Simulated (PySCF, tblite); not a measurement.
**C₇H₄ClFO: geometry, infrared bands and NMR shifts**

Aim: predict the infrared bands and NMR shifts of C₇H₄ClFO (`O=C(Cl)c1ccc(F)cc1`).

Programs: tblite 0.8.0 and PySCF 2.14.0, with density-fitted response routines of our own. Each step states its level of theory. These are calculated values for one molecule in the gas phase, unless marked as measured. Atoms count from 0, in the outputs and in this text.

### 1 The molecule as given

14 atoms, charge 0, multiplicity 1; geometry from: force field or distance geometry start.

Bonds of the start (Å): O0–C1 1.26, C1–Cl2 1.79, C1–C3 1.46, C3–C4 1.39, C4–C5 1.39, C5–C6 1.39, C6–F7 1.33, C6–C8 1.37, C8–C9 1.37, C9–C3 1.38, C4–H10 1.09, C5–H11 1.09, C8–H12 1.08, C9–H13 1.09.

### 2 Relaxing the molecule with GFN2-xTB

What the job is given:

```
{"job": {"kind": "relax", "xc": "GFN2-xTB", "basis": "xTB"}, "charge": 0, "multiplicity": 1}
O      2.922800     1.356300    -0.326000
C      2.312400     0.288400    -0.066900
Cl     3.286800    -1.162200     0.318200
C      0.861100     0.166600    -0.044500
C      0.304800    -1.071100     0.278500
C     -1.072200    -1.237500     0.301100
C     -1.926900    -0.178600     0.026700
F     -3.252500    -0.319100     0.061300
C     -1.339700     1.028400    -0.271400
C      0.015000     1.230500    -0.309100
H      0.921400    -1.947100     0.495600
H     -1.485900    -2.212400     0.548600
H     -2.001100     1.862800    -0.477200
H      0.453300     2.194500    -0.557000
```

Run with:

```sh
OMP_NUM_THREADS=1 python probes_run.py task.json out
```

One launch serves the whole session: the jobs run in the order shown.

**Question.** This job is followed by: GFN2-xTB harmonic vibrations, gas phase; GIAO PBE0/pcSseg-1 NMR shielding, non-relativistic, gas phase. Predict these results of the whole session: strongest single infrared mode (GFN2-xTB); zero-point energy (GFN2-xTB); 13C shifts against TMS (PBE0/pcSseg-1, means over atoms taken as alike); 1H shifts against TMS (PBE0/pcSseg-1, means over atoms taken as alike); 17O shifts against H2O (PBE0/pcSseg-1); 35Cl shifts against HCl (PBE0/pcSseg-1); 19F shifts against CFCl3 (PBE0/pcSseg-1).

As calculated:

| quantity | value |
| --- | --- |
| strongest single infrared mode (GFN2-xTB) | 1787 cm⁻¹, 386 km/mol |
| zero-point energy (GFN2-xTB) | 56.1 kcal/mol |
| 13C shifts against TMS (PBE0/pcSseg-1, means over atoms taken as alike) | 178.1, 175.2, 142.4, 132.3, 121.8 ppm |
| 1H shifts against TMS (PBE0/pcSseg-1, means over atoms taken as alike) | 8.68, 7.46 ppm |
| 17O shifts against H2O (PBE0/pcSseg-1) | 559.6 ppm |
| 35Cl shifts against HCl (PBE0/pcSseg-1) | 403 ppm |
| 19F shifts against CFCl3 (PBE0/pcSseg-1) | -99.6 ppm |
| measured, and computed on the same scale | F7 δ -101.4, -99.6 ppm |

**Reading.** Relaxing lowered the energy by 0.301 eV in 23 steps; the close pair that moved most is O0–C1, from 1.257 to 1.190 Å. No mode is imaginary among the 36: a minimum at this level. The strongest single mode, at 1787 cm⁻¹, moves mainly C1 and O0. GFN2-xTB is a fitted tight-binding method: band positions and strengths are rough. Its intensities can rank the bands wrongly. At PBE0/pcSseg-1: The widest tensor belongs to O0: span 870 ppm, with a paramagnetic part of -621 ppm. The one measured 19F shift is missed by +1.8 ppm (computed less measured, unscaled). Vibration, temperature and solvent are missing from the calculation, and it holds one conformer, so part of the miss against the measured shifts is not the functional's. NICS(1)zz of -26 ppm above the planar ring from C3 marks a diatropic (aromatic) ring current.

**Sources of the measured values.**

From G. Saielli, R. Bini, A. Bagno, Computational 19F NMR. 2. Organic compounds, RSC Adv. 2014, ESI (exp. from Berger-Braun-Kalinowski 1994 and Everett 1995): 19F shift of F7 against CFCl3 (phase not stated) -101.4 ppm.

Timing: one of the runs behind this, the PBE0/pcSseg-1 NMR shielding run (14 atoms in its input), took 37 s (wall time) on one thread (processor not recorded).
